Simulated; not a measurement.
**NiO2: magnetic states**

The task, for NiO2: find which magnetic order is lowest.

Computed with an electronic-structure code (DFT PBEsol, scalar-relativistic, plane waves, PAW for the base; runs at other levels say so in their headings and inputs, unless a step's input says otherwise).

2 further runs of the same task are left out: 1 for a known fault of the program, 1 set aside as unsound or not needed. Runs told in other sessions of the task aren't counted.

## 1. The system as given

It takes space group C2/m (No. 12, monoclinic). Conventional cell: a = 4.875 Å, b = 2.814 Å, c = 4.802 Å, α = 90.00°, β = 109.55°, γ = 90.00°. Ni (site symmetry 2/m) is surrounded by 6 O at 1.92 to 1.95 Å. O (site symmetry m) is surrounded by 3 Ni at 1.92 to 1.95 Å.

Cell or atoms stand a little off a more symmetric structure (R-3m at a tolerance of 0.3 Å), so results at this geometry aren't those of that ideal crystal.

As a file:

```cif
data_structure
_symmetry_space_group_name_H-M 'P 1'
_symmetry_Int_Tables_number 1
_cell_length_a 2.8146
_cell_length_b 2.8146
_cell_length_c 4.8023
_cell_angle_alpha 106.851
_cell_angle_beta 106.851
_cell_angle_gamma 59.987
_cell_volume 31.04
loop_
_atom_site_label
_atom_site_type_symbol
_atom_site_fract_x
_atom_site_fract_y
_atom_site_fract_z
_atom_site_occupancy
Ni1 Ni 0.00000 0.00000 0.00000 1
O1 O 0.73800 0.73800 0.23100 1
O2 O 0.26200 0.26200 0.76900 1
```

Source of the structure: the Crystallography Open Database. It is taken as it stands there.

## 2. The base input

input.yaml

```yaml
crystal:
  lattice:
    - [2.4377, -1.40705, 0.0]
    - [2.4377, 1.40705, 0.0]
    - [-1.60732, 0.0, 4.52531]
  atoms:
    - { symbol: Ni, position: [0.0, 0.0, 0.0] }
    - { symbol: O, position: [0.738, 0.738, 0.231] }
    - { symbol: O, position: [0.262, 0.262, 0.769] }
basis:
  ecutwfc: 420
kpoints:
  mp_grid: { grid: [12, 12, 6] }
hamiltonian:
  xc: pbesol
scf:
  occupations: { method: gaussian, width: 0.02 }
output:
  forces: true
  stress: true
  eigenvalues: true
  populations: true
```

It was run beforehand and gave: -2307.8478 eV/atom at zero smearing, pressure -17.37 GPa, largest force 2.117 eV/Å, gap on the mesh 0.68 eV, in 7 SCF cycles and 18 s.

## 3. Magnetic start: large parallel starting moments

Changes to input.yaml since step 2:

```diff
@@ -6,3 +6,3 @@
   atoms:
-    - { symbol: Ni, position: [0.0, 0.0, 0.0] }
+    - { symbol: Ni, position: [0.0, 0.0, 0.0], spin: 3.5 }
     - { symbol: O, position: [0.738, 0.738, 0.231] }
@@ -22 +22,3 @@
   populations: true
+magnetization:
+  spin_polarized: true
```

Launch:

```
> dft run input.yaml --threads 1 --pin off --max-ram 2560MiB --backend cpu --events-out ev --progress --plain --runs-dir out
```

Output, shortened:

```text
Warning: where an SCF of this run starts from atoms to list the orders of its open shells, Ni (site 0, from 0) starts with 2.00 μB on its 3d shell, in the place of the 3.50 μB that the deck gives it: its open shells can hold no more by Hund's first rule. To start from spheres of the given [...]
Warning: RAYON_NUM_THREADS=1 ignored (pool sized by the plan → 1); use --threads N
[...]
Pseudopotentials: kind: paw
Pseudopotential: Ni, paw, valence charge 18, recommended cutoff 420 eV (normal), Ni.paw
Pseudopotential: O, paw, valence charge 6, recommended cutoff 420 eV (normal), O.paw
Functional definition: PBEsol
[...]
Crystal: 3 atoms, lattice volume = 31.043 Å³
Basis set: ecut = 420 eV, 613 PW (Γ), exchange–correlation on 40×40×72 points (8 copies of the dense FFT grid, shifted against one another)
Bands: 21, of which v1, the nominal top of the filled ones, is band 15 counted from 1 (14 counted from 0)
Symmetry: 4 space group operations
Space group: C2/m (ITA 12), of the structure as read, at distance tolerance 3.1e-5 Å
Magnetic group: BNS 12.58 (UNI 65), of the structure as read, at distance tolerance 3.1e-5 Å
k-points: 242 of 864
[...]
Starting moments: Σ|m| = 3.5 μB on 1 of 3 sites
[...]
SCF iter   1: F=—  HF=-6923.734435 eV  |F-HF|=—  |Δ(HF+E_count)|=         —  Δρ=2.61e-1 (↑9.07e-2 ↓2.61e-1)  dr2=1.38e1  dr2_m=7.26e0  M=0.000 μB ∫|m|=0.216 μB  β_m=0.30  ethr=3.10e-3  ⟨swp⟩=5.3  Hψ=43826  notcnv=0
[...]
SCF iter  12: F=-6923.543297 eV  HF=-6923.543297 eV  |F-HF|=2.39e-10  |Δ(HF+E_count)|=  4.61e-10  Δρ=6.11e-7 (↑6.11e-7 ↓5.14e-7)  dr2=2.24e-10  dr2_m=8.35e-12  M=0.000 μB ∫|m|=0.000 μB  ethr=1.83e-11  ⟨swp⟩=8.0  Hψ=41745  notcnv=0
[...]
WARN: the starting moments were not kept: the SCF closed with an absolute magnetisation of 2.1e-6 μB, where they sum to 3.5 μB in size (1 site). That is at most 0.1 of that sum. Measured as dr2_m measures the in/out step, that magnetisation stands 1.9e-12 eV from none, at or under the [...]
SCF converged after 12 iterations
Magnetization: 0.0000 μB (15.0000 up, 15.0000 down)
Absolute magnetization: 0.0000 μB (∫|ρ↑−ρ↓|, with the PAW one-centre terms)
Spin contamination: 0.0000 ħ² per cell (⟨S²⟩ above its minimum at these occupations)
Per-site moments (μB) at R_I (Å): [(4.730807724048082e-7, 0.7929389437915166), (-4.4589873177832475e-7, 0.7929389437915167), (-4.458987318595351e-7, 0.7929389437915166)]
Free energy (F): -6923.543297 eV
[...]
E sigma→0 (E₀):  -6923.543297 eV
Fermi energy:    7.624384 eV
[...]
--- Forces (eV/Å), atoms counted from 1 ---
  atom   1  Ni     0.00000000     0.00000000     0.00000000
  atom   2  O      0.20369977     0.00000000    -2.10697114
  atom   3  O     -0.20369977    -0.00000000     2.10697114
[...]
--- Stress (GPa, compression-positive) ---
      -16.133567      -0.000000       2.146797
       -0.000000     -15.073493       0.000000
        2.146797       0.000000     -20.894386
  P = ⅓ Tr σ = -17.3671 GPa (-173.671 kbar)
--- Band table (eV; the first three rows and the last of 484) ---
  k-point 0 ↑: bands = ["-96.4059", "-56.9442", "-56.9105", "-56.8158", "-11.6871", "-9.6723", "1.5343", "2.5265", "2.6090", "5.3708", "5.4090", "6.4346", "6.5033", "6.6797", "6.8344", "9.1027", "9.2164", "14.4439", "18.0060", "22.5984", "26.5797"]
[...]
--- Löwdin populations: 3 sites ---
  site symbol       q [e]    m [muB]
     0     Ni     16.7825     0.0000
     1      O      6.5461    -0.0000
     2      O      6.5461    -0.0000
  spilling = 0.004175 (of n_electrons = 30.000000)
```

It took 61 s on 1 thread of Intel Xeon at 2.50GHz (Skylake/Cascade Lake), shared host; peak memory 0.53 GiB.

Result: -2307.8478 eV/atom at zero smearing, pressure -17.37 GPa, largest force 2.117 eV/Å and a gap of 0.68 eV on the mesh. The moments have vanished. The log warns that the starting moments were lost.

## 4. Magnetic start: antiferromagnetic, doubled cell, propagation vector (0, 0, 1/2)

input.yaml

```yaml
crystal:
  lattice:
    - [2.4377, -1.40705, 0.0]
    - [2.4377, 1.40705, 0.0]
    - [-3.21464, 0.0, 9.05062]
  atoms:
    - { symbol: Ni, position: [0.0, 0.0, 0.0], spin: 2.0 }
    - { symbol: O, position: [0.738, 0.738, 0.1155] }
    - { symbol: O, position: [0.262, 0.262, 0.3845] }
    - { symbol: Ni, position: [0.0, 0.0, 0.5], spin: -2.0 }
    - { symbol: O, position: [0.738, 0.738, 0.6155] }
    - { symbol: O, position: [0.262, 0.262, 0.8845] }
basis:
  ecutwfc: 420
kpoints:
  mp_grid: { grid: [12, 12, 3] }
hamiltonian:
  xc: pbesol
scf:
  occupations: { method: gaussian, width: 0.02 }
output:
  forces: true
  stress: true
  eigenvalues: true
  populations: true
magnetization:
  spin_polarized: true
```

Launch:

```
> dft run input.yaml --threads 1 --pin off --max-ram 2560MiB --backend cpu --events-out ev --progress --plain --runs-dir out
```

Output, shortened:

```text
Warning: RAYON_NUM_THREADS=1 ignored (pool sized by the plan → 1); use --threads N
[...]
[... 4 set-up lines as earlier in the session ...]
[...]
Crystal: 6 atoms, lattice volume = 62.087 Å³
Basis set: ecut = 420 eV, 1223 PW (Γ), exchange–correlation on 40×40×144 points (8 copies of the dense FFT grid, shifted against one another)
Bands: 39, of which v1, the nominal top of the filled ones, is band 30 counted from 1 (29 counted from 0)
[... 1 set-up line as earlier in the session ...]
Space group: C2/m (ITA 12), of the structure as read, at distance tolerance 4.0e-5 Å
Magnetic group: BNS 12.63 (UNI 70), of the structure as read, at distance tolerance 4.0e-5 Å
k-points: 121 of 432
[...]
Starting moments: Σ|m| = 4 μB on 2 of 6 sites
Starting magnetic order: antiferromagnet; a translation exchanges its spin sublattices: spin-degenerate at every k-point
[...]
WARN: the starting moments were not kept: the SCF closed with an absolute magnetisation of 3.0e-6 μB, where they sum to 4 μB in size (2 sites). That is at most 0.1 of that sum. Measured as dr2_m measures the in/out step, that magnetisation stands 3.0e-12 eV from none, at or under the [...]
Free energy (F): -13847.086594 eV
[...]
E sigma→0 (E₀):  -13847.086594 eV
Fermi energy:    7.624389 eV
[...]
--- Forces (eV/Å), atoms counted from 1 ---
  atom   1  Ni    -0.00000000     0.00000000     0.00000000
  atom   2  O      0.20370040    -0.00000000    -2.10698933
  atom   3  O     -0.20370040     0.00000000     2.10698933
  atom   4  Ni     0.00000000     0.00000000     0.00000000
  atom   5  O      0.20370040    -0.00000000    -2.10698933
  atom   6  O     -0.20370040     0.00000000     2.10698933
[...]
--- Stress (GPa, compression-positive) ---
      -16.133770      -0.000000       2.146797
       -0.000000     -15.073697      -0.000000
        2.146797      -0.000000     -20.894637
  P = ⅓ Tr σ = -17.3674 GPa (-173.674 kbar)
--- Band table (eV; the first three rows and the last of 242) ---
[...]
--- Löwdin populations: 6 sites ---
  site symbol       q [e]    m [muB]
     0     Ni     16.7825    -0.0000
     1      O      6.5461     0.0000
     2      O      6.5461    -0.0000
     3     Ni     16.7825     0.0000
     4      O      6.5461    -0.0000
     5      O      6.5461     0.0000
  spilling = 0.004175 (of n_electrons = 60.000000)
```

Wall time 2.1 min (1 thread of Intel Xeon at 2.50GHz (Skylake/Cascade Lake), shared host); peak memory 0.82 GiB.

This run gives -2307.8478 eV/atom at zero smearing, pressure -17.37 GPa, largest force 2.117 eV/Å and a gap of 0.68 eV on the mesh. The moments have vanished. The log warns that the starting moments were lost.

## 5. The magnetic starts in order of energy

All runs keep the base geometry. A propagation vector, in units of the reciprocal vectors, doubles the cell. Energies are extrapolated to zero smearing. Site moments are spin moments in atom-centred spheres that scale with the neighbour distance.

| start | ends | energy above the lowest (meV/atom) | site moments (μB) | gap on the mesh (eV) | pressure (GPa) | CPU time |
| --- | --- | --- | --- | --- | --- | --- |
| no spin | non-magnetic (imposed) | 0.00 | none | 0.68 | -17.4 | 18 s |
| large parallel starting moments | non-magnetic | 0.00 | none over 0.05 | 0.68 | -17.4 | 61 s |
| antiferromagnetic, doubled cell, propagation vector (0, 0, 1/2) | non-magnetic | 0.00 | none over 0.05 | 0.68 | -17.4 | 2.1 min |

## 6. Start: large parallel starting moments, with U = 2 eV

input.yaml

```yaml
crystal:
  lattice:
    - [2.4377, -1.40705, 0.0]
    - [2.4377, 1.40705, 0.0]
    - [-1.60732, 0.0, 4.52531]
  atoms:
    - { symbol: Ni, position: [0.0, 0.0, 0.0], spin: 3.5 }
    - { symbol: O, position: [0.738, 0.738, 0.231] }
    - { symbol: O, position: [0.262, 0.262, 0.769] }
basis:
  ecutwfc: 420
kpoints:
  mp_grid: { grid: [12, 12, 6] }
hamiltonian:
  xc: pbesol
  hubbard: { sites: [{ species: Ni, l: d, u_eff: 2.0 }] }
scf:
  occupations: { method: gaussian, width: 0.05 }
output:
  forces: true
  stress: true
  eigenvalues: true
  populations: true
magnetization:
  spin_polarized: true
```

Launch:

```
> dft run input.yaml --threads 1 --pin off --max-ram 2560MiB --backend cpu --events-out ev --progress --plain --runs-dir out
```

Output, shortened:

```text
Warning: where an SCF of this run starts from atoms to list the orders of its open shells, Ni (site 0, from 0) starts with 2.00 μB on its 3d shell, in the place of the 3.50 μB that the deck gives it: its open shells can hold no more by Hund's first rule. To start from spheres of the given [...]
Warning: RAYON_NUM_THREADS=1 ignored (pool sized by the plan → 1); use --threads N
Ni: projections on atomic orbitals take those of the free atom [Ne] 3s2 3p6 3d8 4s2, of charge +0.00 (hamiltonian.pseudopotentials.projection_atoms); the dataset's partial waves leave at most 1.6e-6 of an orbital's norm unspanned inside its sphere
O: projections on atomic orbitals take those of the free atom [He] 2s2 2p4, of charge +0.00 (hamiltonian.pseudopotentials.projection_atoms); the dataset's partial waves leave at most 1.9e-8 of an orbital's norm unspanned inside its sphere
[...]
[... 4 set-up lines as earlier in the session ...]
[...]
Crystal: 3 atoms, lattice volume = 31.043 Å³
[...]
WARN: the starting moments were not kept: the SCF closed with an absolute magnetisation of 4.0e-6 μB, where they sum to 3.5 μB in size (1 site). That is at most 0.1 of that sum. Measured as dr2_m measures the in/out step, that magnetisation stands 1.5e-11 eV from none, at or under the [...]
Spin contamination: 0.0000 ħ² per cell (⟨S²⟩ above its minimum at these occupations)
Per-site moments (μB) at R_I (Å): [(1.7609384847186327e-6, 0.7929389437915166), (-7.875513913920792e-7, 0.7929389437915167), (-7.875513914773906e-7, 0.7929389437915166)]
Free energy (F): -6922.490235 eV
[...]
E sigma→0 (E₀):  -6922.490235 eV
Fermi energy:    7.423995 eV
[...]
--- Forces (eV/Å), atoms counted from 1 ---
  atom   1  Ni     0.00000000     0.00000000     0.00000000
  atom   2  O      0.22549523     0.00000000    -2.03706036
  atom   3  O     -0.22549523    -0.00000000     2.03706036
[...]
--- Stress (GPa, compression-positive) ---
      -16.361002      -0.000000       2.378525
       -0.000000     -14.916459       0.000000
        2.378525       0.000000     -20.071460
  P = ⅓ Tr σ = -17.1163 GPa (-171.163 kbar)
--- Band table (eV; the first three rows and the last of 484) ---
  k-point 0 ↑: bands = ["-96.2882", "-56.8339", "-56.8023", "-56.6914", "-11.6993", "-9.6872", "1.2366", "2.3969", "2.4506", "4.6018", "4.6695", "6.1030", "6.4188", "6.4869", "6.8189", "9.0555", "9.1817", "14.4453", "18.0138", "22.5891", "26.5970"]
[...]
Occupation matrices written to <dir>
--- Löwdin populations: 3 sites ---
  site symbol       q [e]    m [muB]
     0     Ni     16.7938     0.0000
     1      O      6.5413    -0.0000
     2      O      6.5413    -0.0000
  spilling = 0.004118 (of n_electrons = 30.000000)
```

It took 3.8 min on 1 thread of Intel Xeon at 2.50GHz (Skylake/Cascade Lake), shared host; peak memory 0.9 GiB.

Result: -2307.4967 eV/atom at zero smearing, pressure -17.12 GPa, largest force 2.050 eV/Å and a gap of 0.99 eV on the mesh. The moments have vanished. The log warns that the starting moments were lost.

## 7. Magnetic start with U = 4 eV: no spin polarisation

input.yaml

```yaml
crystal:
  lattice:
    - [2.4377, -1.40705, 0.0]
    - [2.4377, 1.40705, 0.0]
    - [-1.60732, 0.0, 4.52531]
  atoms:
    - { symbol: Ni, position: [0.0, 0.0, 0.0] }
    - { symbol: O, position: [0.738, 0.738, 0.231] }
    - { symbol: O, position: [0.262, 0.262, 0.769] }
basis:
  ecutwfc: 420
kpoints:
  mp_grid: { grid: [12, 12, 6] }
hamiltonian:
  xc: pbesol
  hubbard: { sites: [{ species: Ni, l: d, u_eff: 4.0 }] }
scf:
  occupations: { method: gaussian, width: 0.05 }
output:
  forces: true
  stress: true
  eigenvalues: true
```

Launch:

```
> dft run input.yaml --threads 1 --pin off --max-ram 2560MiB --backend cpu --events-out ev --progress --plain --runs-dir out
```

Output, shortened:

```text
Warning: RAYON_NUM_THREADS=1 ignored (pool sized by the plan → 1); use --threads N
Ni: projections on atomic orbitals take those of the free atom [Ne] 3s2 3p6 3d8 4s2, of charge +0.00 (hamiltonian.pseudopotentials.projection_atoms); the dataset's partial waves leave at most 1.6e-6 of an orbital's norm unspanned inside its sphere
O: projections on atomic orbitals take those of the free atom [He] 2s2 2p4, of charge +0.00 (hamiltonian.pseudopotentials.projection_atoms); the dataset's partial waves leave at most 1.9e-8 of an orbital's norm unspanned inside its sphere
[...]
[... 4 set-up lines as earlier in the session ...]
[...]
Crystal: 3 atoms, lattice volume = 31.043 Å³
[...]
SCF iter  11: F=-6921.459094 eV  HF=-6921.459094 eV  |F-HF|=1.36e-11  |Δ(HF+E_count)|=   1.69e-7  Δρ=3.79e-6  dr2=1.73e-9  ethr=3.33e-10  ⟨swp⟩=8.1  Hψ=26844  notcnv=0
[...]
SCF converged after 11 iterations
Free energy (F): -6921.459094 eV
[...]
E sigma→0 (E₀):  -6921.459094 eV
Fermi energy:    7.352665 eV
[...]
--- Forces (eV/Å), atoms counted from 1 ---
  atom   1  Ni     0.00000000     0.00000000     0.00000000
  atom   2  O      0.23903460     0.00000000    -1.97584707
  atom   3  O     -0.23903460    -0.00000000     1.97584707
[...]
--- Stress (GPa, compression-positive) ---
      -16.339772      -0.000000       2.523081
       -0.000000     -14.656905       0.000000
        2.523082       0.000000     -19.378092
  P = ⅓ Tr σ = -16.7916 GPa (-167.916 kbar)
--- Band table (eV; the first three rows and the last of 242) ---
  k-point 0: bands = ["-96.1835", "-56.7348", "-56.7039", "-56.5838", "-11.7099", "-9.6995", "0.8566", "2.1754", "2.1916", "3.8973", "4.0010", "5.5804", "6.4057", "6.4734", "6.8053", "9.0169", "9.1523", "14.4466", "18.0200"]
[...]
Occupation matrices written to <dir>
```

It took 39 s on 1 thread of Intel Xeon at 2.50GHz (Skylake/Cascade Lake), shared host; peak memory 0.48 GiB.

This run gives -2307.1530 eV/atom at zero smearing, pressure -16.79 GPa, largest force 1.990 eV/Å and a gap of 1.05 eV on the mesh.

(Continued in part 2 of 2.)
